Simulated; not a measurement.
**YIn: one atom moved over a plane**

The task, for YIn: map the energy of atom 2 (In) over a plane.

Method: DFT r2SCAN, scalar-relativistic, plane waves, PAW.

### 1 Starting point

It takes space group Pm-3m (No. 221, cubic). Conventional cell: a = 3.810 Å, b = 3.810 Å, c = 3.810 Å, α = 90.00°, β = 90.00°, γ = 90.00°. Around Y (site symmetry m-3m) lie 8 In at 3.30 Å. In (site symmetry m-3m) has 8 Y at 3.30 Å as nearest neighbours.

As a file:

```cif
data_structure
_symmetry_space_group_name_H-M 'P 1'
_symmetry_Int_Tables_number 1
_cell_length_a 3.8100
_cell_length_b 3.8100
_cell_length_c 3.8100
_cell_angle_alpha 90.000
_cell_angle_beta 90.000
_cell_angle_gamma 90.000
_cell_volume 55.31
loop_
_atom_site_label
_atom_site_type_symbol
_atom_site_fract_x
_atom_site_fract_y
_atom_site_fract_z
_atom_site_occupancy
Y1 Y 0.50000 0.50000 0.50000 1
In1 In 0.00000 0.00000 0.00000 1
```

Source of the structure: the Crystallography Open Database.

### 2 A first look at the start

The input, input.yaml:

```yaml
crystal:
  lattice:
    - [3.81, 0.0, 0.0]
    - [0.0, 3.81, 0.0]
    - [0.0, 0.0, 3.81]
  atoms:
    - { symbol: "Y", position: [0.5, 0.5, 0.5] }
    - { symbol: In, position: [0.0, 0.0, 0.0] }
basis:
  ecutwfc: 500
kpoints:
  mp_grid: { grid: [6, 6, 6] }
hamiltonian:
  xc: r2scan
scf:
  occupations: { method: gaussian, width: 0.1 }
output:
  forces: true
  stress: true
  eigenvalues: true
```

What it wrote (excerpt; [...] marks lines left out):

```text
Warning: RAYON_NUM_THREADS=1 ignored (pool sized by the plan → 1); use --threads N
[...]
Pseudopotentials: kind: paw
Pseudopotential: Y, paw, valence charge 11, recommended cutoff 500 eV (meta_gga), Y.paw
Pseudopotential: In, paw, valence charge 13, recommended cutoff 500 eV (meta_gga), In.paw
Functional definition: r2SCAN
[...]
Crystal: 2 atoms, lattice volume = 55.306 Å³
Basis set: ecut = 500 eV, 1365 PW (Γ), exchange–correlation on 120×120×120 points (64 copies of the dense FFT grid, shifted against one another)
Bands: 16, of which v1, the nominal top of the filled ones, is band 12 counted from 1 (11 counted from 0)
Symmetry: 48 space group operations
Space group: Pm-3m (ITA 221), of the structure as read, at distance tolerance 3.8e-5 Å
k-points: 20 of 216
[...]
SCF iter   1: F=—  HF=-9472.708824 eV  |F-HF|=—  |Δ(HF+E_count)|=         —  Δρ=6.09e-3  dr2=1.60e-2  dr2_τ=6.94e-3  ethr=1.77e-3  ⟨swp⟩=5.5  Hψ=1552  notcnv=0
[...]
SCF iter   6: F=-9472.736112 eV  HF=-9472.736112 eV  |F-HF|=3.39e-8  |Δ(HF+E_count)|=   4.48e-7  Δρ=1.16e-5  dr2=8.94e-8  dr2_τ=1.09e-9  ethr=4.17e-10  ⟨swp⟩=6.5  Hψ=1488  notcnv=0
[...]
SCF converged after 6 iterations
Free energy (F): -9472.736112 eV
[...]
E sigma→0 (E₀):  -9472.732733 eV
Entropy (-TS):   -0.006758 eV (-3.379 meV/atom)
Fermi energy:    10.797409 eV
[...]
--- Forces (eV/Å), atoms counted from 1 ---
  atom   1  Y      0.00000000    -0.00000000    -0.00000000
  atom   2  In    -0.00000000     0.00000000     0.00000000
[...]
--- Stress (GPa, compression-positive) ---
       -2.515898      -0.000000       0.000000
        0.000000      -2.515898       0.000000
        0.000000       0.000000      -2.515898
  P = ⅓ Tr σ = -2.5159 GPa (-25.159 kbar)
--- Band table (eV; the first three rows and the last of 20) ---
  k-point 0: bands = ["-34.0095", "-13.2593", "-13.2593", "-13.2593", "-4.2469", "-4.2469", "-4.1625", "-4.1625", "-4.1625", "2.3890", "10.4805", "10.4805", "13.6759", "13.6759", "13.6759", "14.3199"]
[...]
```

Run time: 1.3 s. Hardware: 1 thread of an x86-64 CPU, shared host; peak memory 0.49 GiB.

The cell is taken as given, not relaxed at this level.

### 3 The undisturbed cell

input.yaml, as its differences from that of step 2:

```diff
@@ -11,3 +11,3 @@
 kpoints:
-  mp_grid: { grid: [6, 6, 6] }
+  mp_grid: { grid: [12, 12, 12] }
 hamiltonian:
@@ -15,3 +15,3 @@
 scf:
-  occupations: { method: gaussian, width: 0.1 }
+  occupations: { method: gaussian, width: 0.15 }
 output:
```

What it wrote (excerpt; [...] marks lines left out):

```text
Warning: RAYON_NUM_THREADS=1 ignored (pool sized by the plan → 1); use --threads N
[...]
[... 4 set-up lines as earlier in the session ...]
[...]
Crystal: 2 atoms, lattice volume = 55.306 Å³
Basis set: ecut = 500 eV, 1365 PW (Γ), exchange–correlation on 120×120×120 points (64 copies of the dense FFT grid, shifted against one another)
Bands: 16, of which v1, the nominal top of the filled ones, is band 12 counted from 1 (11 counted from 0)
[... 2 set-up lines as earlier in the session ...]
k-points: 84 of 1728
[...]
SCF iter   1: F=—  HF=-9472.731160 eV  |F-HF|=—  |Δ(HF+E_count)|=         —  Δρ=6.04e-3  dr2=1.66e-2  dr2_τ=6.89e-3  ethr=1.77e-3  ⟨swp⟩=5.3  Hψ=6433  notcnv=0
[...]
SCF iter   7: F=-9472.757682 eV  HF=-9472.757682 eV  |F-HF|=4.13e-9  |Δ(HF+E_count)|=   7.30e-8  Δρ=5.23e-6  dr2=3.31e-8  dr2_τ=5.09e-10  ethr=4.17e-10  ⟨swp⟩=4.0  Hψ=4024  notcnv=0
[...]
SCF converged after 7 iterations
Free energy (F): -9472.757682 eV
[...]
E sigma→0 (E₀):  -9472.752118 eV
Entropy (-TS):   -0.011129 eV (-5.564 meV/atom)
Fermi energy:    10.780918 eV
[...]
--- Forces (eV/Å), atoms counted from 1 ---
  atom   1  Y      0.00000000    -0.00000000    -0.00000000
  atom   2  In    -0.00000000     0.00000000     0.00000000
[...]
--- Stress (GPa, compression-positive) ---
       -2.421985      -0.000000       0.000000
        0.000000      -2.421985       0.000000
        0.000000       0.000000      -2.421985
  P = ⅓ Tr σ = -2.4220 GPa (-24.220 kbar)
--- Band table (eV; the first three rows and the last of 84) ---
  k-point 0: bands = ["-34.0188", "-13.2676", "-13.2676", "-13.2676", "-4.2386", "-4.2386", "-4.1541", "-4.1541", "-4.1541", "2.3900", "10.4728", "10.4728", "13.6788", "13.6788", "13.6788", "14.3174"]
[...]
```

It took 3.5 s on 1 thread of an x86-64 CPU, shared host; peak memory 0.55 GiB.

The reference gives a free energy of -9472.7577 eV, pressure -2.42 GPa, largest force 0.000 eV/Å and gap on the mesh none (metal).

### 4 The scan: one atom moved over a plane

Atom 2 (In) is moved by p along (1.000, 0.000, 0.000) and q along (0.000, 1.000, 0.000) (Å), all else fixed; its images in the other cells move with it. Points alike by symmetry are run once.

### 5 Point p = -0.600, q = -0.600

input.yaml, as its differences from that of step 3:

```diff
@@ -7,3 +7,3 @@
     - { symbol: "Y", position: [0.5, 0.5, 0.5] }
-    - { symbol: In, position: [0.0, 0.0, 0.0] }
+    - { symbol: In, position: [-0.157480315, -0.157480315, 0.0] }
 basis:
```

What it wrote (excerpt; [...] marks lines left out):

```text
Warning: RAYON_NUM_THREADS=1 ignored (pool sized by the plan → 1); use --threads N
[...]
[... 4 set-up lines as earlier in the session ...]
[...]
Crystal: 2 atoms, lattice volume = 55.306 Å³
Basis set: ecut = 500 eV, 1365 PW (Γ), exchange–correlation on 120×120×120 points (64 copies of the dense FFT grid, shifted against one another)
Bands: 16, of which v1, the nominal top of the filled ones, is band 12 counted from 1 (11 counted from 0)
Symmetry: 4 space group operations
Space group: Amm2 (ITA 38), of the structure as read, at distance tolerance 3.8e-5 Å
k-points: 301 of 1728 (time reversal used)
[...]
SCF iter   1: F=—  HF=-9471.364071 eV  |F-HF|=—  |Δ(HF+E_count)|=         —  Δρ=6.72e-3  dr2=2.45e-2  dr2_τ=1.18e-2  ethr=1.77e-3  ⟨swp⟩=5.7  Hψ=24567  notcnv=0
[...]
SCF iter   8: F=-9471.413469 eV  HF=-9471.413469 eV  |F-HF|=8.45e-9  |Δ(HF+E_count)|=   8.59e-8  Δρ=4.01e-6  dr2=1.18e-8  dr2_τ=5.17e-10  ethr=4.17e-10  ⟨swp⟩=5.9  Hψ=22061  notcnv=0
[...]
SCF converged after 8 iterations
Free energy (F): -9471.413469 eV
[...]
E sigma→0 (E₀):  -9471.411078 eV
Entropy (-TS):   -0.004781 eV (-2.390 meV/atom)
Fermi energy:    10.687059 eV
[...]
--- Forces (eV/Å), atoms counted from 1 ---
  atom   1  Y     -2.88486398    -2.88486398     0.00000000
  atom   2  In     2.88484031     2.88484031     0.00000000
[...]
--- Stress (GPa, compression-positive) ---
        5.954677       9.370357       0.000000
        9.370357       5.954677       0.000000
        0.000000       0.000000      13.910339
  P = ⅓ Tr σ = 8.6066 GPa (86.066 kbar)
--- Band table (eV; the first three rows and the last of 301) ---
  k-point 0: bands = ["-33.8639", "-13.2765", "-13.2578", "-13.1100", "-4.7214", "-4.6690", "-4.5975", "-4.4960", "-4.4642", "2.4389", "9.6223", "9.8706", "12.7479", "13.8787", "14.2015", "15.1545"]
[...]
```

Run time: 18 s. Hardware: 1 thread of an x86-64 CPU, shared host; peak memory 0.78 GiB.

### 6 Point p = -0.600, q = 0.000

input.yaml, as its differences from that of step 5:

```diff
@@ -7,3 +7,3 @@
     - { symbol: "Y", position: [0.5, 0.5, 0.5] }
-    - { symbol: In, position: [-0.157480315, -0.157480315, 0.0] }
+    - { symbol: In, position: [-0.157480315, 0.0, 0.0] }
 basis:
```

What it wrote (excerpt; [...] marks lines left out):

```text
[...]
SCF converged after 7 iterations
Free energy (F): -9472.261506 eV
[...]
E sigma→0 (E₀):  -9472.256419 eV
Entropy (-TS):   -0.010175 eV (-5.088 meV/atom)
Fermi energy:    10.771580 eV
[...]
--- Forces (eV/Å), atoms counted from 1 ---
  atom   1  Y     -1.67999998     0.00000000     0.00000000
  atom   2  In     1.68021213     0.00000000     0.00000000
[...]
--- Stress (GPa, compression-positive) ---
       -0.462237       0.000000       0.000000
        0.000000       3.682799       0.000000
        0.000000       0.000000       3.682799
  P = ⅓ Tr σ = 2.3011 GPa (23.011 kbar)
--- Band table (eV; the first three rows and the last of 196) ---
  k-point 0: bands = ["-33.9215", "-13.2209", "-13.2029", "-13.2029", "-4.4187", "-4.3869", "-4.3649", "-4.2951", "-4.2951", "2.3887", "9.8700", "10.4129", "13.2326", "13.2326", "14.1888", "14.7657"]
[...]
```

It took 11 s on 1 thread of an x86-64 CPU, shared host; peak memory 0.67 GiB.

### 7 At p = -0.600, q = -0.300

input.yaml, as its differences from that of step 6:

```diff
@@ -7,3 +7,3 @@
     - { symbol: "Y", position: [0.5, 0.5, 0.5] }
-    - { symbol: In, position: [-0.157480315, 0.0, 0.0] }
+    - { symbol: In, position: [-0.157480315, -0.0787401575, 0.0] }
 basis:
```

What it wrote (excerpt; [...] marks lines left out):

```text
Warning: RAYON_NUM_THREADS=1 ignored (pool sized by the plan → 1); use --threads N
[...]
[... 4 set-up lines as earlier in the session ...]
[...]
Crystal: 2 atoms, lattice volume = 55.306 Å³
Basis set: ecut = 500 eV, 1365 PW (Γ), exchange–correlation on 120×120×120 points (64 copies of the dense FFT grid, shifted against one another)
Bands: 16, of which v1, the nominal top of the filled ones, is band 12 counted from 1 (11 counted from 0)
Symmetry: 2 space group operations
Space group: Pm (ITA 6), of the structure as read, at distance tolerance 3.8e-5 Å
k-points: 518 of 1728 (time reversal used)
[...]
SCF iter   1: F=—  HF=-9472.016078 eV  |F-HF|=—  |Δ(HF+E_count)|=         —  Δρ=6.58e-3  dr2=2.31e-2  dr2_τ=9.37e-3  ethr=1.77e-3  ⟨swp⟩=5.7  Hψ=41358  notcnv=0
[...]
SCF iter   7: F=-9472.055009 eV  HF=-9472.055009 eV  |F-HF|=1.17e-8  |Δ(HF+E_count)|=   3.60e-7  Δρ=9.48e-6  dr2=7.12e-8  dr2_τ=7.43e-9  ethr=4.17e-10  ⟨swp⟩=6.9  Hψ=39961  notcnv=0
[...]
SCF converged after 7 iterations
Free energy (F): -9472.055009 eV
[...]
E sigma→0 (E₀):  -9472.050789 eV
Entropy (-TS):   -0.008441 eV (-4.220 meV/atom)
Fermi energy:    10.750667 eV
[...]
--- Forces (eV/Å), atoms counted from 1 ---
  atom   1  Y     -1.96765210    -1.39603825     0.00000000
  atom   2  In     1.96784708     1.39615951     0.00000000
[...]
--- Stress (GPa, compression-positive) ---
        1.102502       4.648430       0.000000
        4.648431       4.459230       0.000000
        0.000000       0.000000       6.041596
  P = ⅓ Tr σ = 3.8678 GPa (38.678 kbar)
--- Band table (eV; the first three rows and the last of 518) ---
  k-point 0: bands = ["-33.8986", "-13.2435", "-13.2065", "-13.1577", "-4.5022", "-4.4590", "-4.4482", "-4.3398", "-4.3372", "2.4029", "9.8151", "10.2145", "13.0535", "13.5170", "14.2415", "14.8607"]
[...]
```

Wall time 29 s (1 thread of an x86-64 CPU, shared host); peak memory 0.99 GiB.

### 8 p = -0.300, q = 0.000

input.yaml, as its differences from that of step 7:

```diff
@@ -7,3 +7,3 @@
     - { symbol: "Y", position: [0.5, 0.5, 0.5] }
-    - { symbol: In, position: [-0.157480315, -0.0787401575, 0.0] }
+    - { symbol: In, position: [-0.0787401575, 0.0, 0.0] }
 basis:
```

What it wrote (excerpt; [...] marks lines left out):

```text
Warning: RAYON_NUM_THREADS=1 ignored (pool sized by the plan → 1); use --threads N
[...]
[... 4 set-up lines as earlier in the session ...]
[...]
Crystal: 2 atoms, lattice volume = 55.306 Å³
Basis set: ecut = 500 eV, 1365 PW (Γ), exchange–correlation on 120×120×120 points (64 copies of the dense FFT grid, shifted against one another)
Bands: 16, of which v1, the nominal top of the filled ones, is band 12 counted from 1 (11 counted from 0)
Symmetry: 8 space group operations
Space group: P4mm (ITA 99), of the structure as read, at distance tolerance 3.8e-5 Å
k-points: 196 of 1728 (time reversal used)
[...]
SCF iter   1: F=—  HF=-9472.608362 eV  |F-HF|=—  |Δ(HF+E_count)|=         —  Δρ=6.22e-3  dr2=1.98e-2  dr2_τ=7.32e-3  ethr=1.77e-3  ⟨swp⟩=5.4  Hψ=15218  notcnv=0
[...]
SCF iter   7: F=-9472.636835 eV  HF=-9472.636835 eV  |F-HF|=4.09e-9  |Δ(HF+E_count)|=   7.05e-8  Δρ=5.41e-6  dr2=3.07e-8  dr2_τ=1.60e-9  ethr=4.17e-10  ⟨swp⟩=4.4  Hψ=10226  notcnv=0
[...]
SCF converged after 7 iterations
Free energy (F): -9472.636835 eV
[...]
E sigma→0 (E₀):  -9472.631466 eV
Entropy (-TS):   -0.010738 eV (-5.369 meV/atom)
Fermi energy:    10.774687 eV
[...]
--- Forces (eV/Å), atoms counted from 1 ---
  atom   1  Y     -0.81873233    -0.00000000     0.00000000
  atom   2  In     0.81881671     0.00000000     0.00000000
[...]
--- Stress (GPa, compression-positive) ---
       -1.807835       0.000000       0.000000
        0.000000      -0.951653       0.000000
        0.000000       0.000000      -0.951653
  P = ⅓ Tr σ = -1.2370 GPa (-12.370 kbar)
--- Band table (eV; the first three rows and the last of 196) ---
  k-point 0: bands = ["-33.9940", "-13.2559", "-13.2512", "-13.2512", "-4.2858", "-4.2780", "-4.2089", "-4.1914", "-4.1914", "2.3903", "10.2642", "10.4549", "13.4938", "13.4938", "14.1139", "14.2784"]
[...]
```

Run time: 12 s. Hardware: 1 thread of an x86-64 CPU, shared host; peak memory 0.67 GiB.

### 9 p = -0.300, q = -0.300

input.yaml, as its differences from that of step 8:

```diff
@@ -7,3 +7,3 @@
     - { symbol: "Y", position: [0.5, 0.5, 0.5] }
-    - { symbol: In, position: [-0.0787401575, 0.0, 0.0] }
+    - { symbol: In, position: [-0.0787401575, -0.0787401575, 0.0] }
 basis:
```

What it wrote (excerpt; [...] marks lines left out):

```text
[...]
SCF converged after 7 iterations
Free energy (F): -9472.494556 eV
[...]
E sigma→0 (E₀):  -9472.489351 eV
Entropy (-TS):   -0.010411 eV (-5.205 meV/atom)
Fermi energy:    10.768003 eV
[...]
--- Forces (eV/Å), atoms counted from 1 ---
  atom   1  Y     -0.96124864    -0.96124864     0.00000000
  atom   2  In     0.96134985     0.96134985     0.00000000
[...]
--- Stress (GPa, compression-positive) ---
       -0.295466       2.422607       0.000000
        2.422607      -0.295466       0.000000
        0.000000       0.000000       0.713235
  P = ⅓ Tr σ = 0.0408 GPa (0.408 kbar)
--- Band table (eV; the first three rows and the last of 301) ---
  k-point 0: bands = ["-33.9673", "-13.2602", "-13.2371", "-13.2164", "-4.3435", "-4.3263", "-4.2851", "-4.2299", "-4.2227", "2.3940", "10.1668", "10.3235", "13.3224", "13.6188", "14.2308", "14.3037"]
[...]
```

It took 17 s on 1 thread of an x86-64 CPU, shared host; peak memory 0.77 GiB.

### 10 Results of the scan

Energy above the undisturbed cell in eV/cell; points alike by symmetry are filled in, and a dash was not computed:

| p \ q | -0.600 | -0.300 | 0.000 | 0.300 | 0.600 |
| --- | --- | --- | --- | --- | --- |
| -0.600 | 1.344 | 0.703 | 0.496 | 0.703 | 1.344 |
| -0.300 | 0.703 | 0.263 | 0.121 | 0.263 | 0.703 |
| 0.000 | 0.496 | 0.121 | 0.000 | 0.121 | 0.496 |
| 0.300 | 0.703 | 0.263 | 0.121 | 0.263 | 0.703 |
| 0.600 | 1.344 | 0.703 | 0.496 | 0.703 | 1.344 |

Pressure in GPa:

```csv
p \ q,-0.600,-0.300,0.000,0.300,0.600
-0.600,8.6,3.9,2.3,3.9,8.6
-0.300,3.9,0.0,-1.2,0.0,3.9
0.000,2.3,-1.2,-2.4,-1.2,2.3
0.300,3.9,0.0,-1.2,0.0,3.9
0.600,8.6,3.9,2.3,3.9,8.6
```

### 11 Summary of results

```
                         quantity                                       value
                    highest point  1.344 eV/cell at (p, q) = (-0.600, -0.600)
lowest point away from the origin            0.121 eV/cell at (-0.300, 0.000)
```

The undisturbed cell is the lowest computed point. 

Hardware used for the timed runs behind this: one thread of Arm Neoverse V1 (where recorded). Some machines were shared with other jobs. The program was a development build.
